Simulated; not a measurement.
# Sn2GeO3: one candidate of a structure search, part 2 of 4

Where does this trial cell of Sn2GeO3 go when cell and atoms are let free?

DFT PBE, scalar-relativistic, plane waves, PAW. Earlier steps stand in the parts before.

## (3) Rough relaxation on the coarse mesh

The input, input.yaml:

```yaml
crystal:
  lattice:
    - [3.1829322, 0.0, 0.0]
    - [0.0, 3.1829322, 0.0]
    - [0.0, 0.0, 9.51603861]
  atoms:
    - { symbol: Sn, position: [0.0, 0.0, 0.33426499] }
    - { symbol: Sn, position: [0.0, 0.0, 0.66573501] }
    - { symbol: Ge, position: [0.0, 0.0, 0.0] }
    - { symbol: O, position: [0.5, 0.5, 0.183745] }
    - { symbol: O, position: [0.5, 0.5, 0.5] }
    - { symbol: O, position: [0.5, 0.5, 0.816255] }
basis:
  ecutwfc: 420
kpoints:
  mp_grid: { grid: [6, 6, 2] }
hamiltonian:
  xc: pbe
scf:
  occupations: { method: gaussian, width: 0.1 }
  lower_state_search: "off"
output:
  forces: true
  stress: true
  eigenvalues: true
relax:
  adjacent_minimum: "off"
  f_tol: 0.04
  max_steps: 70
  cell: { stress_tol: 0.4 }
```

Command:

```bash
$ dft run input.yaml --threads 1 --pin off --max-ram 2560MiB --backend cpu --events-out ev --progress --plain --runs-dir out
```

Output:

```text
Warning: RAYON_NUM_THREADS=1 ignored (pool sized by the plan → 1); use --threads N
Engine: dft, x86_64-unknown-linux-gnu
Pseudopotentials: kind: paw
Pseudopotential: Sn, paw, valence charge 14, recommended cutoff 420 eV (normal), Sn.paw
Pseudopotential: Ge, paw, valence charge 14, recommended cutoff 420 eV (normal), Ge.paw
Pseudopotential: O, paw, valence charge 6, recommended cutoff 420 eV (normal), O.paw
Functional definition: PBE
  parameter kappa = 0.804
  parameter beta = 0.06672455060314922
  exchange = pbe_x(kappa = kappa, mu = beta*pi^2/3)
  correlation = pbe_c(beta = beta)
Crystal: 6 atoms, lattice volume = 96.408 Å³
Basis set: ecut = 420 eV, 1895 PW (Γ), exchange–correlation on 48×48×128 points (8 copies of the dense FFT grid, shifted against one another)
Bands: 36, of which v1, the nominal top of the filled ones, is band 30 counted from 1 (29 counted from 0)
Symmetry: 16 space group operations
Space group: P4/mmm (ITA 123), of the structure as read, at distance tolerance 4.6e-5 Å
k-points: 20 of 72
Non-local potential: Sn, projectors of the file, l = 0: 2, l = 1: 2, l = 2: 2, l = 3: 2
Non-local potential: Ge, projectors of the file, l = 0: 2, l = 1: 2, l = 2: 3, l = 3: 1
Non-local potential: O, projectors of the file, l = 0: 2, l = 1: 2, l = 2: 1
PAW form: soft (Blöchl's): semilocal exchange-correlation on the pseudo side does not see the compensation charge
PAW one-centre angular grid: Sn, 590 points (default); XC on 64 Gauss nodes
PAW one-centre angular grid: Ge, 590 points (default); XC on 64 Gauss nodes
PAW one-centre angular grid: O, 110 points (default); XC on 64 Gauss nodes
Initial density: superposition of atomic densities (neutral atoms: chi_scale 0, normalization atom), corrected by the library's trained network
Initial wavefunctions: pseudopotential atomic-orbital guess
Functional: x = pbe(κ = 0.804, μ = 0.2195149727645171), c = pbe(β = 0.06672455060314922)
SCF iter   1: F=—  HF=-18040.158327 eV  |F-HF|=—  |Δ(HF+E_count)|=         —  Δρ=7.08e-3  dr2=1.47e-1  ethr=1.77e-3  ⟨swp⟩=6.0  Hψ=2882  notcnv=0
preconditioner: auto → Resta (q_TF=auto, 2.521 Å⁻¹)  ε∞=3.9  [insulator: Δε(μ)=0.108 eV  Ē_g=17.205 eV  σ=0.100 eV  W_gap=0.55  n_scr=26 (ndim 8)  ℏωp=29.3 eV  f_vac=0.000  D(μ)=0.69/eV (n_scr^D=2)  ε∞_Penn≈3.9]
SCF iter   2: F=—  HF=-18040.143642 eV  |F-HF|=—  |Δ(HF+E_count)|=   1.47e-2  Δρ=3.24e-3  dr2=1.78e-2  ethr=2.45e-4  ⟨swp⟩=1.0  Hψ=880  notcnv=0
preconditioner: auto → Kerker (q_TF=auto, 2.521 Å⁻¹)  [metal: Δε(μ)=0.114 eV  Ē_g=17.179 eV  σ=0.100 eV  W_gap=0.48  n_scr=26 (ndim 8)  ℏωp=29.3 eV  f_vac=0.000  D(μ)=0.82/eV (n_scr^D=2)]
SCF iter   3: F=—  HF=-18040.141765 eV  |F-HF|=—  |Δ(HF+E_count)|=   1.88e-3  Δρ=9.01e-4  dr2=1.05e-3  ethr=2.96e-5  ⟨swp⟩=1.6  Hψ=729  notcnv=0
SCF iter   4: F=—  HF=-18040.141665 eV  |F-HF|=—  |Δ(HF+E_count)|=   9.95e-5  Δρ=4.07e-4  dr2=3.03e-4  ethr=1.76e-6  ⟨swp⟩=2.0  Hψ=923  notcnv=0
SCF iter   5: F=—  HF=-18040.141612 eV  |F-HF|=—  |Δ(HF+E_count)|=   5.28e-5  Δρ=1.42e-4  dr2=4.22e-5  ethr=5.06e-7  ⟨swp⟩=2.1  Hψ=1269  notcnv=0
SCF iter   6: F=—  HF=-18040.141584 eV  |F-HF|=—  |Δ(HF+E_count)|=   2.82e-5  Δρ=6.71e-5  dr2=5.51e-6  ethr=7.03e-8  ⟨swp⟩=2.3  Hψ=1281  notcnv=0
SCF iter   7: F=—  HF=-18040.141584 eV  |F-HF|=—  |Δ(HF+E_count)|=   4.87e-8  Δρ=1.44e-5  dr2=2.07e-7  ethr=9.18e-9  ⟨swp⟩=2.0  Hψ=1291  notcnv=0
SCF iter   8: F=-18040.141584 eV  HF=-18040.141584 eV  |F-HF|=1.37e-9  |Δ(HF+E_count)|=   5.35e-8  Δρ=4.07e-6  dr2=1.47e-8  ethr=1.67e-10  ⟨swp⟩=8.7  Hψ=2919  notcnv=0
SCF 1 converged in 8 iterations: F = -18040.141584 eV  dr2 = 1.47e-8
relax step   1: F+E_penalty+E_count = -18040.14158417 eV  Δ(F+E_penalty+E_count) = +0.000e0 eV  max|allowed force component| = 7.390e-1 eV/Å  Δτ_max = 0.0000 Å  P = -7.911 GPa  Ω = 96.408 Å³  (8 SCF iters, dr2 threshold 1.00e-7 eV, accepted)
Crystal: 6 atoms, lattice volume = 84.871 Å³
Basis set: ecut = 420 eV, 1631 PW (Γ), exchange–correlation on 48×48×128 points (8 copies of the dense FFT grid, shifted against one another)
Initial density: handed on by an earlier stage of this run
Initial wavefunctions: those handed on with the density
iter 1 solved again at ethr=2.48e-4 eV; its pass at ethr=3.10e-3 eV (dr2=1.49e-1 eV) is discarded
SCF iter   1: F=—  HF=-18040.691101 eV  |F-HF|=—  |Δ(HF+E_count)|=         —  Δρ=1.35e-2  dr2=1.46e-1  ethr=2.48e-4  ⟨swp⟩=1.1  Hψ=3512  notcnv=0
preconditioner: auto → Kerker (q_TF=auto, 2.575 Å⁻¹)  [metal: Δε(μ)=0.065 eV  Ē_g=17.824 eV  σ=0.100 eV  W_gap=0.33  n_scr=26 (ndim 8)  ℏωp=31.2 eV  f_vac=0.000  D(μ)=0.89/eV (n_scr^D=2)]
SCF iter   2: F=—  HF=-18040.671702 eV  |F-HF|=—  |Δ(HF+E_count)|=   1.94e-2  Δρ=7.00e-3  dr2=6.28e-2  ethr=2.44e-4  ⟨swp⟩=1.0  Hψ=720  notcnv=0
SCF iter   3: F=—  HF=-18040.663406 eV  |F-HF|=—  |Δ(HF+E_count)|=   8.30e-3  Δρ=1.22e-3  dr2=9.19e-3  ethr=1.05e-4  ⟨swp⟩=2.0  Hψ=844  notcnv=0
SCF iter   4: F=—  HF=-18040.662498 eV  |F-HF|=—  |Δ(HF+E_count)|=   9.08e-4  Δρ=6.37e-4  dr2=1.64e-3  ethr=1.53e-5  ⟨swp⟩=2.0  Hψ=1012  notcnv=0
SCF iter   5: F=—  HF=-18040.662141 eV  |F-HF|=—  |Δ(HF+E_count)|=   3.57e-4  Δρ=3.30e-4  dr2=1.78e-4  ethr=2.73e-6  ⟨swp⟩=2.0  Hψ=1161  notcnv=0
SCF iter   6: F=—  HF=-18040.662163 eV  |F-HF|=—  |Δ(HF+E_count)|=   2.23e-5  Δρ=1.23e-4  dr2=2.16e-5  ethr=2.97e-7  ⟨swp⟩=2.0  Hψ=1156  notcnv=0
SCF iter   7: F=—  HF=-18040.662162 eV  |F-HF|=—  |Δ(HF+E_count)|=   1.55e-6  Δρ=3.92e-5  dr2=2.51e-6  ethr=3.59e-8  ⟨swp⟩=2.4  Hψ=1263  notcnv=0
SCF iter   8: F=-18040.662162 eV  HF=-18040.662162 eV  |F-HF|=1.17e-8  |Δ(HF+E_count)|=   6.74e-8  Δρ=8.91e-6  dr2=6.30e-8  ethr=1.00e-9  ⟨swp⟩=6.2  Hψ=2801  notcnv=0
SCF 2 converged in 8 iterations: F = -18040.662162 eV  dr2 = 6.30e-8
relax step   2: F+E_penalty+E_count = -18040.66216176 eV  Δ(F+E_penalty+E_count) = -5.206e-1 eV  max|allowed force component| = 3.775e-1 eV/Å  Δτ_max = 0.1943 Å  P = +2.354 GPa  Ω = 84.871 Å³  energy of the carried Pulay correction = +3.305e-2 eV  (8 SCF iters, dr2 threshold 6.00e-7 eV, accepted)
Crystal: 6 atoms, lattice volume = 86.510 Å³
Basis set: ecut = 420 eV, 1703 PW (Γ), exchange–correlation on 48×48×128 points (8 copies of the dense FFT grid, shifted against one another)
iter 1 solved again at ethr=1.98e-5 eV; its pass at ethr=3.10e-3 eV (dr2=1.19e-2 eV) is discarded
SCF iter   1: F=—  HF=-18040.692312 eV  |F-HF|=—  |Δ(HF+E_count)|=         —  Δρ=4.25e-3  dr2=1.18e-2  ethr=1.98e-5  ⟨swp⟩=1.1  Hψ=3560  notcnv=0
preconditioner: auto → Resta (q_TF=auto, 2.567 Å⁻¹)  ε∞=4.1  [insulator: Δε(μ)=0.175 eV  Ē_g=17.695 eV  σ=0.100 eV  W_gap=0.64  n_scr=26 (ndim 8)  ℏωp=30.9 eV  f_vac=0.000  D(μ)=0.64/eV (n_scr^D=2)  ε∞_Penn≈4.1]
SCF iter   2: F=—  HF=-18040.690424 eV  |F-HF|=—  |Δ(HF+E_count)|=   1.89e-3  Δρ=2.02e-3  dr2=2.40e-3  ethr=1.96e-5  ⟨swp⟩=1.9  Hψ=752  notcnv=0
SCF iter   3: F=—  HF=-18040.690200 eV  |F-HF|=—  |Δ(HF+E_count)|=   2.24e-4  Δρ=2.79e-4  dr2=5.45e-5  ethr=3.99e-6  ⟨swp⟩=2.0  Hψ=959  notcnv=0
SCF iter   4: F=—  HF=-18040.690156 eV  |F-HF|=—  |Δ(HF+E_count)|=   4.36e-5  Δρ=7.31e-5  dr2=3.28e-6  ethr=9.08e-8  ⟨swp⟩=2.0  Hψ=1316  notcnv=0
iter 5 did not close the SCF: its close was put off for the readings that it lacked (scf_convergence_deferred on its scf_iter line)
SCF iter   5: F=-18040.690153 eV  HF=-18040.690153 eV  |F-HF|=1.56e-9  |Δ(HF+E_count)|=   3.18e-6  Δρ=2.43e-5  dr2=2.55e-7  ethr=5.46e-9  ⟨swp⟩=2.0  Hψ=1304  notcnv=0
SCF iter   6: F=-18040.690153 eV  HF=-18040.690153 eV  |F-HF|=6.72e-9  |Δ(HF+E_count)|=   9.59e-8  Δρ=5.92e-6  dr2=1.76e-8  ethr=4.24e-10  ⟨swp⟩=2.8  Hψ=2668  notcnv=0
SCF 3 converged in 6 iterations: F = -18040.690153 eV  dr2 = 1.76e-8
relax step   3: F+E_penalty+E_count = -18040.69015340 eV  Δ(F+E_penalty+E_count) = -2.799e-2 eV  max|allowed force component| = 1.585e-1 eV/Å  Δτ_max = 0.0745 Å  P = +0.126 GPa  Ω = 86.510 Å³  energy of the carried Pulay correction = +2.810e-2 eV  (6 SCF iters, dr2 threshold 6.00e-7 eV, accepted)
Crystal: 6 atoms, lattice volume = 86.839 Å³
Basis set: ecut = 420 eV, 1695 PW (Γ), exchange–correlation on 48×48×128 points (8 copies of the dense FFT grid, shifted against one another)
iter 1 solved again at ethr=2.40e-5 eV; its pass at ethr=3.10e-3 eV (dr2=1.44e-2 eV) is discarded
SCF iter   1: F=—  HF=-18040.696067 eV  |F-HF|=—  |Δ(HF+E_count)|=         —  Δρ=2.80e-3  dr2=1.44e-2  ethr=2.40e-5  ⟨swp⟩=1.4  Hψ=3247  notcnv=0
preconditioner: auto → Resta (q_TF=auto, 2.565 Å⁻¹)  ε∞=4.0  [insulator: Δε(μ)=0.109 eV  Ē_g=17.684 eV  σ=0.100 eV  W_gap=0.54  n_scr=26 (ndim 8)  ℏωp=30.9 eV  f_vac=0.000  D(μ)=0.68/eV (n_scr^D=2)  ε∞_Penn≈4.0]
SCF iter   2: F=—  HF=-18040.694400 eV  |F-HF|=—  |Δ(HF+E_count)|=   1.67e-3  Δρ=1.13e-3  dr2=1.53e-3  ethr=2.40e-5  ⟨swp⟩=1.4  Hψ=730  notcnv=0
preconditioner: auto → Kerker (q_TF=auto, 2.565 Å⁻¹)  [metal: Δε(μ)=0.091 eV  Ē_g=17.683 eV  σ=0.100 eV  W_gap=0.46  n_scr=26 (ndim 8)  ℏωp=30.9 eV  f_vac=0.000  D(μ)=0.72/eV (n_scr^D=2)]
SCF iter   3: F=—  HF=-18040.694196 eV  |F-HF|=—  |Δ(HF+E_count)|=   2.04e-4  Δρ=3.44e-4  dr2=1.70e-4  ethr=2.55e-6  ⟨swp⟩=1.8  Hψ=795  notcnv=0
SCF iter   4: F=—  HF=-18040.694129 eV  |F-HF|=—  |Δ(HF+E_count)|=   6.66e-5  Δρ=1.37e-4  dr2=4.06e-5  ethr=2.84e-7  ⟨swp⟩=1.2  Hψ=725  notcnv=0
SCF iter   5: F=—  HF=-18040.694124 eV  |F-HF|=—  |Δ(HF+E_count)|=   5.68e-6  Δρ=3.59e-5  dr2=2.98e-6  ethr=6.76e-8  ⟨swp⟩=2.3  Hψ=1246  notcnv=0
SCF iter   6: F=-18040.694122 eV  HF=-18040.694123 eV  |F-HF|=4.86e-7  |Δ(HF+E_count)|=   7.25e-7  Δρ=1.80e-5  dr2=4.93e-7  ethr=1.00e-9  ⟨swp⟩=6.2  Hψ=3120  notcnv=0
SCF 4 converged in 6 iterations: F = -18040.694122 eV  dr2 = 4.93e-7
relax step   4: F+E_penalty+E_count = -18040.69412250 eV  Δ(F+E_penalty+E_count) = -3.969e-3 eV  max|allowed force component| = 4.262e-2 eV/Å  Δτ_max = 0.0219 Å  P = -0.179 GPa  Ω = 86.839 Å³  energy of the carried Pulay correction = +2.711e-2 eV  (6 SCF iters, dr2 threshold 6.00e-7 eV, accepted)
Crystal: 6 atoms, lattice volume = 86.668 Å³
iter 1 solved again at ethr=6.95e-7 eV; its pass at ethr=3.10e-3 eV (dr2=4.17e-4 eV) is discarded
SCF iter   1: F=—  HF=-18040.695127 eV  |F-HF|=—  |Δ(HF+E_count)|=         —  Δρ=5.97e-4  dr2=4.26e-4  ethr=6.95e-7  ⟨swp⟩=2.0  Hψ=2833  notcnv=0
preconditioner: auto → Kerker (q_TF=auto, 2.566 Å⁻¹)  [metal: Δε(μ)=0.084 eV  Ē_g=17.694 eV  σ=0.100 eV  W_gap=0.42  n_scr=26 (ndim 8)  ℏωp=30.9 eV  f_vac=0.000  D(μ)=0.77/eV (n_scr^D=2)]
SCF iter   2: F=—  HF=-18040.695076 eV  |F-HF|=—  |Δ(HF+E_count)|=   5.14e-5  Δρ=2.88e-4  dr2=1.15e-4  ethr=6.95e-7  ⟨swp⟩=1.1  Hψ=722  notcnv=0
SCF iter   3: F=—  HF=-18040.695059 eV  |F-HF|=—  |Δ(HF+E_count)|=   1.68e-5  Δρ=4.31e-5  dr2=4.57e-6  ethr=1.92e-7  ⟨swp⟩=2.3  Hψ=1051  notcnv=0
SCF iter   4: F=—  HF=-18040.695004 eV  |F-HF|=—  |Δ(HF+E_count)|=   5.54e-5  Δρ=1.92e-5  dr2=8.94e-7  ethr=7.61e-9  ⟨swp⟩=2.0  Hψ=1020  notcnv=0
SCF iter   5: F=—  HF=-18040.695003 eV  |F-HF|=—  |Δ(HF+E_count)|=   1.54e-7  Δρ=9.38e-6  dr2=2.40e-7  ethr=1.49e-9  ⟨swp⟩=2.0  Hψ=895  notcnv=0
SCF iter   6: F=-18040.695003 eV  HF=-18040.695003 eV  |F-HF|=2.89e-8  |Δ(HF+E_count)|=   4.28e-8  Δρ=3.59e-6  dr2=4.04e-8  ethr=1.89e-10  ⟨swp⟩=4.8  Hψ=2320  notcnv=0
SCF 5 converged in 6 iterations: F = -18040.695003 eV  dr2 = 4.04e-8
relax step   5: F+E_penalty+E_count = -18040.69500333 eV  Δ(F+E_penalty+E_count) = -8.808e-4 eV  max|allowed force component| = 5.394e-3 eV/Å  Δτ_max = 0.0053 Å  P = +0.016 GPa  Ω = 86.668 Å³  energy of the carried Pulay correction = +2.762e-2 eV  (6 SCF iters, dr2 threshold 1.14e-7 eV, accepted)
Initial wavefunctions: pseudopotential atomic-orbital guess (no wavefunctions were taken with the density)
iter 1 solved again at ethr=2.46e-7 eV; its pass at ethr=3.10e-3 eV (dr2=1.48e-4 eV) is discarded
SCF iter   1: F=—  HF=-18040.678267 eV  |F-HF|=—  |Δ(HF+E_count)|=         —  Δρ=5.53e-4  dr2=3.90e-5  ethr=2.46e-7  ⟨swp⟩=2.5  Hψ=4396  notcnv=0
preconditioner: auto → Kerker (q_TF=auto, 2.566 Å⁻¹)  [metal: Δε(μ)=0.085 eV  Ē_g=17.694 eV  σ=0.100 eV  W_gap=0.43  n_scr=26 (ndim 8)  ℏωp=30.9 eV  f_vac=0.000  D(μ)=0.76/eV (n_scr^D=2)]
SCF iter   2: F=—  HF=-18040.678258 eV  |F-HF|=—  |Δ(HF+E_count)|=   8.89e-6  Δρ=2.75e-4  dr2=8.15e-6  ethr=6.50e-8  ⟨swp⟩=2.0  Hψ=1011  notcnv=0
SCF iter   3: F=—  HF=-18040.678284 eV  |F-HF|=—  |Δ(HF+E_count)|=   2.59e-5  Δρ=4.70e-5  dr2=5.53e-7  ethr=1.36e-8  ⟨swp⟩=2.0  Hψ=1019  notcnv=0
SCF iter   4: F=—  HF=-18040.678280 eV  |F-HF|=—  |Δ(HF+E_count)|=   3.98e-6  Δρ=9.49e-6  dr2=4.42e-8  ethr=9.22e-10  ⟨swp⟩=2.0  Hψ=1319  notcnv=0
SCF iter   5: F=—  HF=-18040.678280 eV  |F-HF|=—  |Δ(HF+E_count)|=   4.44e-8  Δρ=1.65e-6  dr2=7.10e-9  ethr=7.37e-11  ⟨swp⟩=2.0  Hψ=1294  notcnv=0
SCF iter   6: F=-18040.678280 eV  HF=-18040.678280 eV  |F-HF|=1.38e-9  |Δ(HF+E_count)|=  1.31e-10  Δρ=4.20e-7  dr2=1.50e-9  ethr=6.40e-12  ⟨swp⟩=4.3  Hψ=2235  notcnv=0
SCF 6 converged in 6 iterations: F = -18040.678280 eV  dr2 = 1.50e-9
relax step   6: F+E_penalty+E_count = -18040.67828029 eV  Δ(F+E_penalty+E_count) = +1.672e-2 eV  max|allowed force component| = 5.997e-3 eV/Å  Δτ_max = 0.0000 Å  P = -0.319 GPa  Ω = 86.668 Å³  stress off target by 3.56e-1 GPa  SCF on the basis re-selected at this cell (its energy is not comparable with the rows above)  (6 SCF iters)
basis re-selected at this cell: Δ(F+E_penalty+E_count) = +1.672e-2 eV, ΔP = -0.335 GPa vs the last step (what re-selecting the basis moved, of the pressure what is left beyond the Pulay correction that the steps carried, after the strain that the cell walked since its last selection, with what the two solves' SCF thresholds leave and, on support functions, any second-order correction that the steps lacked; it is no measure of the basis error at this ecutwfc). This SCF's stress stands 3.56e-1 GPa from its target on what of the cell is left free (relax.cell.stress_tol is 4.00e-1 GPa) and its largest allowed force component is 6.00e-3 eV/Å (relax.f_tol is 4.00e-2 eV/Å): within both
SCF converged after 6 iterations
Free energy (F): -18040.678280 eV
Harris-Foulkes:  -18040.678280 eV  (|F-HF|=1.38e-9)
Internal energy: -18040.674490 eV  (E = F + TS)
E sigma→0 (E₀):  -18040.676385 eV
Entropy (-TS):   -0.003790 eV (-0.632 meV/atom)
Fermi energy:    10.800669 eV
--- Per-component energies (eV) ---
  E_band       = -217.597193
  E_kinetic    = 996.088146
  E_local      = -4223.824246  (includes V_loc(G=0)·N_el)
  E_nonlocal   = 490.039660
  E_hartree    = 2079.776270
  E_xc         = -1063.447653
  E_vxc        = -539.625514  (∫ρ·V_xc dr)
  E_paw        = -10748.063719  (= ΣΔE_a)
  E_vpaw       = -1099.834675  (= ΣTr[D̂ρ^β])
  E_aug_tail   = 0.007166  (compensation charges beyond the density's cutoff)
  E_ewald      = -5571.250112
  E_smearing   = -0.003790  (= −TS)
  E_closure    = -0.000000  (closes the sum)
  Σ components = -18040.678280   (vs F -18040.678280, Δ=0.00e0)
--- Forces (eV/Å), atoms counted from 1 ---
  atom   1  Sn     0.00000000     0.00000000     0.00599703
  atom   2  Sn     0.00000000     0.00000000    -0.00599703
  atom   3  Ge     0.00000000     0.00000000     0.00000000
  atom   4  O      0.00000000     0.00000000    -0.00046734
  atom   5  O      0.00000000     0.00000000     0.00000000
  atom   6  O      0.00000000     0.00000000     0.00046734
  max |Σ_I F_I| component: 1.54e-29 eV/Å
--- Stress (GPa, compression-positive) ---
       -0.300428       0.000000       0.000000
        0.000000      -0.300428       0.000000
        0.000000       0.000000      -0.355847
  P = ⅓ Tr σ = -0.3189 GPa (-3.189 kbar)
--- Band table (eV; the first three rows and the last of 20) ---
  k-point 0: bands = ["-14.1282", "-14.1076", "-14.0559", "-14.0559", "-14.0400", "-10.8219", "-10.8152", "-10.7131", "-10.6056", "-10.4765", "-10.4765", "-10.4390", "-10.4390", "-10.4151", "-10.4121", "-7.1515", "-6.6318", "-6.5381", "2.1325", "2.2690", "3.2994", "8.4728", "8.4728", "8.4816", "8.9996", "9.0301", "9.0301", "9.0702", "9.0702", "9.2042", "12.8656", "13.1218", "17.3841", "17.3841", "18.6325", "18.6325"]
  k-point 1: bands = ["-14.1282", "-14.1076", "-14.0559", "-14.0559", "-14.0400", "-10.8219", "-10.8152", "-10.7136", "-10.6050", "-10.4763", "-10.4763", "-10.4392", "-10.4392", "-10.4151", "-10.4121", "-7.0116", "-6.9413", "-6.3631", "1.7896", "2.8096", "3.1126", "8.2936", "8.6021", "8.6021", "8.7139", "8.7139", "8.8600", "9.2603", "9.2603", "9.9142", "11.3153", "15.6379", "15.9996", "17.3472", "17.3472", "18.6765"]
  k-point 2: bands = ["-14.1189", "-14.0999", "-14.0633", "-14.0553", "-14.0450", "-10.7770", "-10.7651", "-10.6772", "-10.5724", "-10.5278", "-10.4744", "-10.4728", "-10.4407", "-10.4375", "-10.4355", "-6.9802", "-6.4688", "-6.3949", "2.3521", "2.5698", "2.9983", "7.3012", "7.3546", "8.5563", "8.6488", "8.7142", "9.1082", "9.1597", "10.2089", "10.4613", "12.7343", "12.9730", "15.6414", "16.1126", "16.2340", "17.4279"]
  k-point 19: bands = ["-14.0925", "-14.0766", "-14.0766", "-14.0713", "-14.0278", "-10.7152", "-10.6721", "-10.5888", "-10.5888", "-10.5375", "-10.5366", "-10.5366", "-10.4114", "-10.3291", "-10.3271", "-5.8053", "-5.7224", "-5.6025", "5.1260", "5.7356", "5.7356", "5.8675", "5.8675", "6.8971", "7.6072", "7.6234", "7.6234", "8.7540", "9.1096", "9.3072", "10.8171", "10.8895", "10.8895", "13.6049", "13.6049", "13.9212"]
--- Relaxed structure (5 steps of the walk, 5 accepted, 1 SCFs on fresh bases) ---
  F+E_penalty+E_count = -18040.67828029 eV   max|allowed force component| = 5.997e-3 eV/Å   (the final SCF, on the basis selected at the relaxed cell)
  cell:  # Å, volume = 86.6681 Å³
    - [3.0711827290943803, -2.005343657645484e-34, 0.0]
    - [-2.005343657645484e-34, 3.0711827290943803, 0.0]
    - [0.0, 0.0, 9.188566753404817]
  atoms:
    - { symbol: Sn, position: [3.7896312605206503e-35, 2.6787414315530585e-36, 0.32705555581644885] }
    - { symbol: Sn, position: [3.033280738670375e-35, 8.587729883508335e-36, 0.672944444183551] }
    - { symbol: Ge, position: [4.356894151908357e-35, 2.6787414315530585e-36, -2.5825083577508475e-19] }
    - { symbol: O, position: [0.5, 0.5, 0.1561509783940626] }
    - { symbol: O, position: [0.5, 0.5, 0.49999999999999994] }
    - { symbol: O, position: [0.5, 0.5, 0.8438490216059373] }
```

Wall time 8.1 s (1 thread of AMD EPYC 9R45 (Zen 5), shared host); peak memory 0.44 GiB.

The steps of the relaxation:

```
step  E - E(step 1) (eV/cell)  largest force component (eV/Å)  pressure (GPa)  volume (Å³)
   1                   0.0000                          0.7390           -7.91        96.41
   2                  -0.5206                          0.3775            2.35        84.87
   3                  -0.5486                          0.1585            0.13        86.51
   4                  -0.5525                          0.0426           -0.18        86.84
   5                  -0.5534                          0.0054            0.02        86.67
   6                  -0.5367                          0.0060           -0.32        86.67
```

Step 1 is the start. Step 6 repeats the geometry before it on a plane-wave basis chosen anew for that cell, so its energy need not be comparable with the rows above.

|  | before | after | change |
| --- | --- | --- | --- |
| a (Å) | 3.183 | 3.071 | -3.5 % |
| b (Å) | 3.183 | 3.071 | -3.5 % |
| c (Å) | 9.516 | 9.189 | -3.4 % |
| volume (Å³/atom) | 16.07 | 14.44 | -10.1 % |
| shortest distance (Å) | 2.668 | 2.603 | -2.4 % |
| space group (0.01 Å) | P4/mmm | P4/mmm | same |

The run keeps the 16 symmetry operations of the start, so it could not have lowered the symmetry.

(Part 2 of 4 ends here.)
